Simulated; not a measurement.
# Ru on MgO (Periclase) (111), part 2 of 4

Aim: for MgO (Periclase), prepare the clean (111) slab, then find where and how strongly Ru adsorbs.

DFT PBE, scalar-relativistic, plane waves, PAW. The steps go on from the part before.

## 4. Ru at the top (Mg) site

The COD entry's cell or inner coordinates are ideal or old and differ from later refinements, so a difference from it is no clean test against experiment.

With the adsorbate the run is spin-polarised.

Input file input.yaml:

```yaml
crystal:
  lattice:
    - [5.2097027923, 0.0, 0.0]
    - [-2.6048513962, 4.5117349643, 0.0]
    - [0.0, 0.0, 27.595571069]
  atoms:
    - { symbol: O, position: [0.3333333333, 0.3333333333, 0.308020442] }
    - { symbol: O, position: [0.6666666667, 0.0, 0.308020442] }
    - { symbol: O, position: [0.0, 0.6666666667, 0.308020442] }
    - { symbol: Mg, position: [0.0, 0.3333333333, 0.352518116] }
    - { symbol: Mg, position: [0.3333333333, 0.0, 0.352518116] }
    - { symbol: Mg, position: [0.6666666667, 0.6666666667, 0.352518116] }
    - { symbol: O, position: [0.6666666667, 0.3333333333, 0.39701579] }
    - { symbol: O, position: [0.0, 0.0, 0.39701579] }
    - { symbol: O, position: [0.3333333333, 0.6666666667, 0.39701579] }
    - { symbol: Mg, position: [0.3333333333, 0.3333333333, 0.441513464] }
    - { symbol: Mg, position: [0.6666666667, 0.0, 0.441513464] }
    - { symbol: Mg, position: [0.0, 0.6666666667, 0.441513464] }
    - { symbol: O, position: [0.0, 0.3333333333, 0.4897156492] }
    - { symbol: O, position: [0.3333333333, 0.0, 0.4897156492] }
    - { symbol: O, position: [0.6666666667, 0.6666666667, 0.4897156492] }
    - { symbol: Mg, position: [0.6666666667, 0.3333333333, 0.5306585491] }
    - { symbol: Mg, position: [0.0, 0.0, 0.5306585491] }
    - { symbol: Mg, position: [0.3333333333, 0.6666666667, 0.5306585491] }
    - { symbol: O, position: [0.3333333333, 0.3333333333, 0.578887822] }
    - { symbol: O, position: [0.6666666667, 0.0, 0.578887822] }
    - { symbol: O, position: [0.0, 0.6666666667, 0.578887822] }
    - { symbol: Mg, position: [0.0, 0.3333333333, 0.621327009] }
    - { symbol: Mg, position: [0.3333333333, 0.0, 0.621327009] }
    - { symbol: Mg, position: [0.6666666667, 0.6666666667, 0.621327009] }
    - { symbol: Ru, position: [0.6666666667, 0.6666666667, 0.7256915823], spin: 4.0 }
basis:
  ecutwfc: 420
kpoints:
  mp_grid: { grid: [6, 6, 1] }
hamiltonian:
  xc: pbe
scf:
  occupations: { method: gaussian, width: 0.05 }
output:
  forces: true
  eigenvalues: true
  populations: true
  write_density: true
  write_potential: true
  elf: true
  volumetric_format: npy
magnetization:
  spin_polarized: true
relax:
  adjacent_minimum: "off"
  f_tol: 0.03
  max_steps: 70
  constraints: [{ sites: [0, 1, 2, 3, 4, 5, 6, 7, 8, 9, 10, 11] }]
efield:
  axis: 3
  dipole_correction: true
```

Run with:

```sh
$ dft run input.yaml --threads 4 --pin off --max-ram 10240MiB --backend cpu --events-out ev --progress --plain --runs-dir out
```

Log:

```text
Warning: RAYON_NUM_THREADS=4 ignored (pool sized by the plan → 4); use --threads N
Engine: dft, x86_64-unknown-linux-gnu
Pseudopotentials: kind: paw
Pseudopotential: O, paw, valence charge 6, recommended cutoff 420 eV (normal), O.paw
Pseudopotential: Mg, paw, valence charge 10, recommended cutoff 420 eV (normal), Mg.paw
Pseudopotential: Ru, paw, valence charge 16, recommended cutoff 420 eV (normal), Ru.paw
Functional definition: PBE
  parameter kappa = 0.804
  parameter beta = 0.06672455060314922
  exchange = pbe_x(kappa = kappa, mu = beta*pi^2/3)
  correlation = pbe_c(beta = beta)
Crystal: 25 atoms, lattice volume = 648.628 Å³
Basis set: ecut = 420 eV, 12639 PW (Γ), exchange–correlation on 72×72×384 points (8 copies of the dense FFT grid, shifted against one another)
Bands: 131, of which v1, the nominal top of the filled ones, is band 104 counted from 1 (103 counted from 0)
Symmetry: 6 space group operations
k-points: 7 of 36 (time reversal used)
Non-local potential: O, projectors of the file, l = 0: 2, l = 1: 2, l = 2: 1
Non-local potential: Mg, projectors of the file, l = 0: 3, l = 1: 2, l = 2: 1
Non-local potential: Ru, projectors of the file, l = 0: 3, l = 1: 2, l = 2: 2, l = 3: 1
PAW form: soft (Blöchl's): semilocal exchange-correlation on the pseudo side does not see the compensation charge
PAW one-centre angular grid: O, 110 points (default); XC on 64 Gauss nodes
PAW one-centre angular grid: Mg, 110 points (default); XC on 64 Gauss nodes
PAW one-centre angular grid: Ru, 590 points (default); XC on 64 Gauss nodes
Initial density: superposition of atomic densities (neutral atoms: chi_scale 0, normalization atom)
Starting moments: Σ|m| = 4 μB on 1 of 25 sites
Initial wavefunctions: pseudopotential atomic-orbital guess
Functional: x = pbe(κ = 0.804, μ = 0.2195149727645171), c = pbe(β = 0.06672455060314922)
SCF iter   1: F=—  HF=-35817.044977 eV  |F-HF|=—  |Δ(HF+E_count)|=         —  Δρ=5.45e-2 (↑5.26e-2 ↓5.45e-2)  dr2=2.57e2  dr2_m=2.41e-1  M=3.886 μB ∫|m|=3.977 μB  β_m=1.00  ethr=3.10e-3  p=-0.000 e·Å  D=-8.13e-7 V/Å  ΔV_dip=0.00 eV  dr2_dipole=1.38e2  V_vac-E_F(+/−)=6.55/6.55 eV  ⟨swp⟩=9.9  Hψ=9528  notcnv=0  defer=141
Mixer restart at iter 1: flushing history
efield: sawtooth ramp at fractional position 0.9669 (placed from the atoms, in the widest stretch of the axis that holds none; the zero of the levels goes with the place), width 0.1000; the density the first Hamiltonian is built on has a dipole p = -0.000 e·Å; the dipole correction subtracts the counter field D = -8.13e-7 V/Å, which shifts the + side's vacuum level by +0.00 eV against the − side's; the planar-averaged density in the ramp window peaks in size at 4.0e-6 e/Å³
preconditioner: auto → LDOS  [metal: Δε(μ)=0.054 eV  Ē_g=11.379 eV  σ=0.050 eV  W_gap=0.49  n_scr=108 (ndim 8)  ℏωp=13.0 eV  f_vac=0.517  D(μ)=7.58/eV (n_scr^D=30)]
spin=Collinear: LDOS preconditioning applied to the charge; magnetization (m = ρ↑ − ρ↓) channel mixes plain (no charge-response kernel on spin).
SCF iter   2: F=—  HF=-36823.879744 eV  |F-HF|=—  |Δ(HF+E_count)|=    1.01e3  Δρ=2.00e-1 (↑1.92e-1 ↓2.00e-1)  dr2=2.90e4  dr2_m=3.28e0  M=1.543 μB ∫|m|=1.605 μB  β_m=0.07  ethr=3.10e-3  p=6.452 e·Å  D=1.80e0 V/Å  ΔV_dip=-49.67 eV  dr2_dipole=2.70e4  V_vac-E_F(+/−)=-6.87/42.80 eV  ⟨swp⟩=26.9  Hψ=23068  notcnv=0  defer=326  recentre
density mixer auto → msr1: a metal under ldos (density of states about μ 1.52 of a free-electron gas's, 108 screened modes)
SCF iter   3: F=—  HF=-35806.496604 eV  |F-HF|=—  |Δ(HF+E_count)|=    1.02e3  Δρ=4.84e-2 (↑4.65e-2 ↓4.84e-2)  dr2=2.30e2  dr2_m=2.20e-1  M=3.888 μB ∫|m|=3.968 μB  β_m=0.08  ethr=3.10e-3  p=0.314 e·Å  D=8.77e-2 V/Å  ΔV_dip=-2.42 eV  dr2_dipole=1.29e2  V_vac-E_F(+/−)=6.53/8.94 eV  ⟨swp⟩=11.1  Hψ=8702  notcnv=0  defer=288
[... 80 lines left out ...]
  atom   5  Mg    -0.00000000    -0.00000000    -1.61843946
  atom   6  Mg    -0.00000000    -0.00000000    -1.62247579
  atom   7  O     -0.01537870     0.02663668     1.36746083
  atom   8  O     -0.01537870    -0.02663668     1.36746083
  atom   9  O      0.03075739     0.00000000     1.36746083
  atom  10  Mg     0.00680748     0.01179090    -0.68746903
  atom  11  Mg     0.00680748    -0.01179090    -0.68746903
  atom  12  Mg    -0.01361496    -0.00000000    -0.68746903
  atom  13  O      0.00000000    -0.00000000    -0.00219624
  atom  14  O     -0.00000000    -0.00000000    -0.00219624
  atom  15  O      0.00000000    -0.00000000    -0.00473420
  atom  16  Mg     0.00012536    -0.00021713     0.00003044
  atom  17  Mg     0.00012536     0.00021713     0.00003044
  atom  18  Mg    -0.00025072    -0.00000000     0.00003044
  atom  19  O      0.00085795     0.00148602    -0.00066269
  atom  20  O      0.00085795    -0.00148602    -0.00066269
  atom  21  O     -0.00171591    -0.00000000    -0.00066269
  atom  22  Mg    -0.00000000     0.00000000     0.00092438
  atom  23  Mg    -0.00000000     0.00000000     0.00092438
  atom  24  Mg     0.00000000     0.00000000     0.00070569
  atom  25  Ru     0.00000000    -0.00000000     0.00201350
  max |Σ_I F_I| component: 6.39e-5 eV/Å
--- Band table (eV; the first three rows and the last of 14) ---
[... 4 lines left out ...]
--- Relaxed structure (8 steps of the walk, 8 accepted, 0 SCFs on fresh bases) ---
  F+E_penalty+E_count = -35788.96856502 eV   max|allowed force component| = 4.734e-3 eV/Å
  atoms:
    - { symbol: O, position: [0.33333333333333326, 0.33333333333333326, 0.30802044200000006] }
    - { symbol: O, position: [0.6666666666666666, -3.03460960077565e-17, 0.30802044200000006] }
    - { symbol: O, position: [-5.551115123125783e-17, 0.6666666666666665, 0.30802044200000006] }
    - { symbol: Mg, position: [0.0, 0.33333333333333326, 0.3525181160000001] }
    - { symbol: Mg, position: [0.33333333333333326, -3.0346096006948704e-17, 0.3525181160000001] }
    - { symbol: Mg, position: [0.6666666666666667, 0.6666666666666666, 0.3525181160000001] }
    - { symbol: O, position: [0.6666666666666667, 0.3333333333, 0.3970157900000001] }
    - { symbol: O, position: [3.3333305745249695e-11, 3.3333305745249695e-11, 0.3970157900000001] }
    - { symbol: O, position: [0.3333333332999999, 0.6666666666666666, 0.3970157900000001] }
    - { symbol: Mg, position: [0.33333333333333326, 0.33333333333333326, 0.44151346400000013] }
    - { symbol: Mg, position: [0.6666666666666666, -3.03460960077565e-17, 0.44151346400000013] }
    - { symbol: Mg, position: [-5.551115123125783e-17, 0.6666666666666665, 0.44151346400000013] }
    - { symbol: O, position: [0.0, 0.33333333333333326, 0.48841433609373747] }
    - { symbol: O, position: [0.33333333333333326, -3.0601188229090815e-17, 0.48841433609373747] }
    - { symbol: O, position: [0.6666666666666667, 0.6666666666666666, 0.49004931248524447] }
    - { symbol: Mg, position: [0.6666666666666667, 0.3264947741644042, 0.5305866171339055] }
    - { symbol: Mg, position: [0.006838559168929019, 0.0068385591689290185, 0.5305866171339055] }
    - { symbol: Mg, position: [0.3264947741644042, 0.6666666666666665, 0.5305866171339055] }
    - { symbol: O, position: [0.3233885501844287, 0.3233885501844287, 0.5780931800894044] }
    - { symbol: O, position: [0.6666666666666667, 0.009944783148904516, 0.5780931800894044] }
    - { symbol: O, position: [0.009944783148904457, 0.6666666666666665, 0.5780931800894044] }
    - { symbol: Mg, position: [0.0, 0.33333333333333326, 0.6263484836519019] }
    - { symbol: Mg, position: [0.33333333333333326, -2.93617524843792e-17, 0.6263484836519019] }
    - { symbol: Mg, position: [0.6666666666666667, 0.6666666666666666, 0.6110608313612788] }
    - { symbol: Ru, position: [0.6666666666666667, 0.6666666666666666, 0.6974137054880355] }
--- Löwdin populations: 25 sites ---
  site symbol       q [e]    m [muB]
     0      O      6.7543    -0.9326
     1      O      6.7543    -0.9326
     2      O      6.7543    -0.9326
     3     Mg      8.4532     0.0205
     4     Mg      8.4532     0.0205
     5     Mg      8.4532     0.0205
     6      O      7.3811    -0.0026
     7      O      7.3811    -0.0026
     8      O      7.3811    -0.0026
     9     Mg      8.4792     0.0005
    10     Mg      8.4792     0.0005
    11     Mg      8.4792     0.0005
    12      O      7.3868    -0.0006
    13      O      7.3868    -0.0006
    14      O      7.3780    -0.0006
    15     Mg      8.4713    -0.0001
    16     Mg      8.4713    -0.0001
    17     Mg      8.4713    -0.0001
    18      O      7.4006    -0.0163
    19      O      7.4006    -0.0163
    20      O      7.4006    -0.0163
    21     Mg      8.8069    -0.1000
    22     Mg      8.8069    -0.1000
    23     Mg      8.6713    -0.0308
    24     Ru     16.6527     1.8667
  spilling = 0.010055 (of n_electrons = 208.000000)
```

Wall time 9.9 min (4 threads of AMD EPYC 7R43 (Zen 3), shared host); peak memory 2.4 GiB.

The steps of the relaxation:

| step | E - E(step 1) (eV/cell) | largest force component (eV/Å) |
| --- | --- | --- |
| 1 | 0.0000 | 2.0676 |
| 2 | -0.4555 | 2.0487 |
| 3 | -0.8493 | 1.4060 |
| 4 | -1.0631 | 1.0947 |
| 5 | -1.1923 | 0.4161 |
| 6 | -1.2022 | 0.1226 |
| 7 | -1.2033 | 0.0346 |
| 8 | -1.2036 | 0.0047 |

Step 1 is the start.

From the log: work function 3.82 eV (top face), 9.56 eV (bottom face); dipole along +c 0.746 e·Å per cell.

Plane-averaged electrostatic potential energy of an electron across the slab, counted from the Fermi level:

z (Å), V (eV) and a bar:
```
     2.59       9.56 ##############################
     3.16       9.56 ##############################
     3.45       9.56 ##############################
     4.02       9.56 ##############################
     4.31       9.56 ##############################
     4.89       9.56 ##############################
     5.46       9.56 ##############################
     5.75       9.56 ##############################
     6.32       9.56 ##############################
     6.61       9.54 ##############################
     7.19       9.37 ##############################
     7.76       7.91 ############################
     8.05       3.49 ######################
     8.62      -3.53 ############
     8.91      -2.69 #############
     9.49      -8.75 #####
     9.77     -11.13 #
    10.35      -3.31 ############
    10.92      -5.73 #########
    11.21      -5.02 ##########
    11.79      -7.04 #######
    12.07     -12.05 
    12.65      -6.17 ########
    13.22      -5.49 #########
    13.51      -6.87 #######
    14.09      -5.97 ########
    14.37     -10.41 ##
    14.95      -9.87 ###
    15.52      -4.81 ##########
    15.81      -6.82 #######
    16.38      -6.33 ########
    16.67      -6.97 #######
    17.25     -11.99 
    17.82      -3.47 ############
    18.11      -0.26 ################
    18.68      -1.10 ###############
    18.97      -3.73 ############
    19.55      -3.41 ############
    19.83      -0.41 ################
    20.41       3.03 #####################
    20.98       3.64 ######################
    21.27       3.74 ######################
    21.85       3.80 ######################
    22.13       3.81 ######################
    22.71       3.82 ######################
    23.28       3.82 ######################
    23.57       3.82 ######################
    24.15       3.82 ######################
    24.43       3.82 ######################
    25.01       3.82 ######################
```

By site:

```csv
atom,moment in the atom's sphere (μB),Löwdin electrons
O1,-0.82,6.75
O2,-0.82,6.75
O3,-0.82,6.75
Mg4,0.00,8.45
Mg5,0.00,8.45
Mg6,0.00,8.45
O7,0.00,7.38
O8,0.00,7.38
O9,0.00,7.38
Mg10,0.00,8.48
Mg11,0.00,8.48
Mg12,0.00,8.48
O13,0.00,7.39
O14,0.00,7.39
O15,0.00,7.38
Mg16,0.00,8.47
Mg17,0.00,8.47
Mg18,0.00,8.47
O19,-0.01,7.40
O20,-0.01,7.40
O21,-0.01,7.40
Mg22,-0.02,8.81
Mg23,-0.02,8.81
Mg24,-0.01,8.67
Ru25,1.39,16.65
```

The Löwdin counts miss 2.09 of the 208 electrons, which the atomic orbitals do not span, so they are no charges.

Density in a lattice plane of the grid's cell (edges 5.21 and 27.60 Å, at 0.667 of the third edge), which holds O and Mg and Ru.

Ten even steps from '0' (0.00 e/Å³) to '9' (28.54 e/Å³):
```
000000
000000
000000
000000
000000
000030
000000
000050
001000
000020
700000
002000
000090
200000
000000
000000
000000
000000
000000
000000
```
Columns run along the first of these edges and rows up along the second, over one cell in 6 and 20 even steps from the bottom left corner. Atoms in the plane (fractional): O at (1.00, 0.31), Mg at (0.67, 0.35), O at (0.33, 0.40), Mg at (1.00, 0.44), O at (0.67, 0.49), Mg at (0.33, 0.53), O at (0.01, 0.58), Mg at (0.67, 0.61), Ru at (0.67, 0.70).

ELF in the same plane.

Values, 12 rows by 6 columns:
```
0.00 0.00 0.00 0.00 0.00 0.00
0.00 0.00 0.00 0.00 0.00 0.00
0.04 0.01 0.04 0.13 0.21 0.13
0.43 0.49 0.60 0.36 0.50 0.32
0.37 0.74 0.06 0.06 0.15 0.58
0.05 0.06 0.05 0.67 0.55 0.70
0.23 0.44 0.78 0.60 0.05 0.05
0.85 0.45 0.05 0.03 0.41 0.24
0.31 0.07 0.00 0.00 0.00 0.07
0.00 0.00 0.00 0.00 0.00 0.00
0.00 0.00 0.00 0.00 0.00 0.00
0.00 0.00 0.00 0.00 0.00 0.00
```
Columns run along the first of these edges and rows up along the second, over one cell in 6 and 12 even steps from the bottom left corner. Atoms in the plane (fractional): O at (1.00, 0.31), Mg at (0.67, 0.35), O at (0.33, 0.40), Mg at (1.00, 0.44), O at (0.67, 0.49), Mg at (0.33, 0.53), O at (0.01, 0.58), Mg at (0.67, 0.61), Ru at (0.67, 0.70).

Both are smooth fields of the valence electrons: close to the nuclei they are not physical.

Spin density (up less down) in a lattice plane of the grid's cell (edges 5.21 and 27.60 Å, at 0.667 of the third edge), which holds O and Mg and Ru.

Ten even steps from '0' (-0.45 e/Å³) to '9' (0.74 e/Å³):
```
333333
333333
333333
333333
333333
333696
333333
333333
333333
333333
333333
333333
333333
033333
333333
333333
333333
333333
333333
333333
```
Columns run along the first of these edges and rows up along the second, over one cell in 6 and 20 even steps from the bottom left corner. Atoms in the plane (fractional): O at (1.00, 0.31), Mg at (0.67, 0.35), O at (0.33, 0.40), Mg at (1.00, 0.44), O at (0.67, 0.49), Mg at (0.33, 0.53), O at (0.01, 0.58), Mg at (0.67, 0.61), Ru at (0.67, 0.70).

Outside the cores ELF peaks at 0.91 beside O, off the lines to its neighbours, 0.7 Å from O; 0.84 in the shell around O, 0.6 Å from O; 0.68 between the atoms, 1.9 Å from Mg.

(Part 2 of 4 ends here.)
